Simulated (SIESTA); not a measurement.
## CuSn (Sorosite): equation of state with PBEsol

CuSn (Sorosite):

```
Sn Cu
1.0
     4.19000    0.00000    0.00000
    -2.09500    3.62865    0.00000
     0.00000    0.00000    5.08600
Sn Cu
2 2
Direct
  0.66667 0.33333 0.75000
  0.33333 0.66667 0.25000
  0.00000 0.00000 0.50000
  0.00000 0.00000 0.00000
```

| Quantity | Value |
| --- | --- |
| Program | SIESTA 5.4.2 |
| Task | equation of state |
| Functional | PBEsol |
| Potentials or basis | PseudoDojo 0.4 standard (PBEsol files) |
| Basis | DZP (energy shift 0.003 Ry; two zetas on semicore shells) |
| Grid cutoff | 800 Ry |
| Energy shift | 0.003 Ry |
| k mesh | 7 × 7 × 5 |
| Occupations | fermi-dirac, width 0.05 eV |
| Spin | no spin polarisation |

The equilibrium volume is 18.44 Å³/atom, the bulk modulus at fixed shape and positions is 95 GPa and the pressure derivative of the bulk modulus is 5.5 (rough: it moves with the points fitted).

Energy against volume, from the lowest point:
```tsv
volume (Å³/atom)	energy (meV/atom)
18.172	0.92
18.559	0.00
18.945	3.58
19.332	11.23
19.719	22.46
20.105	36.66
20.492	53.52
```

All runs of the series together: 11 min on 1 thread of Intel(R) Xeon(R) 6975P-C (Granite Rapids), on a shared host.

Caveat: short orbitals over semicore shells can move pressures by several GPa; the cell was scaled at fixed shape and fractional positions, which overstates the stiffness of a crystal with free parameters, most of all of layers and chains; the basis of atomic orbitals isn't converged, which shifts pressures, moduli and gaps.
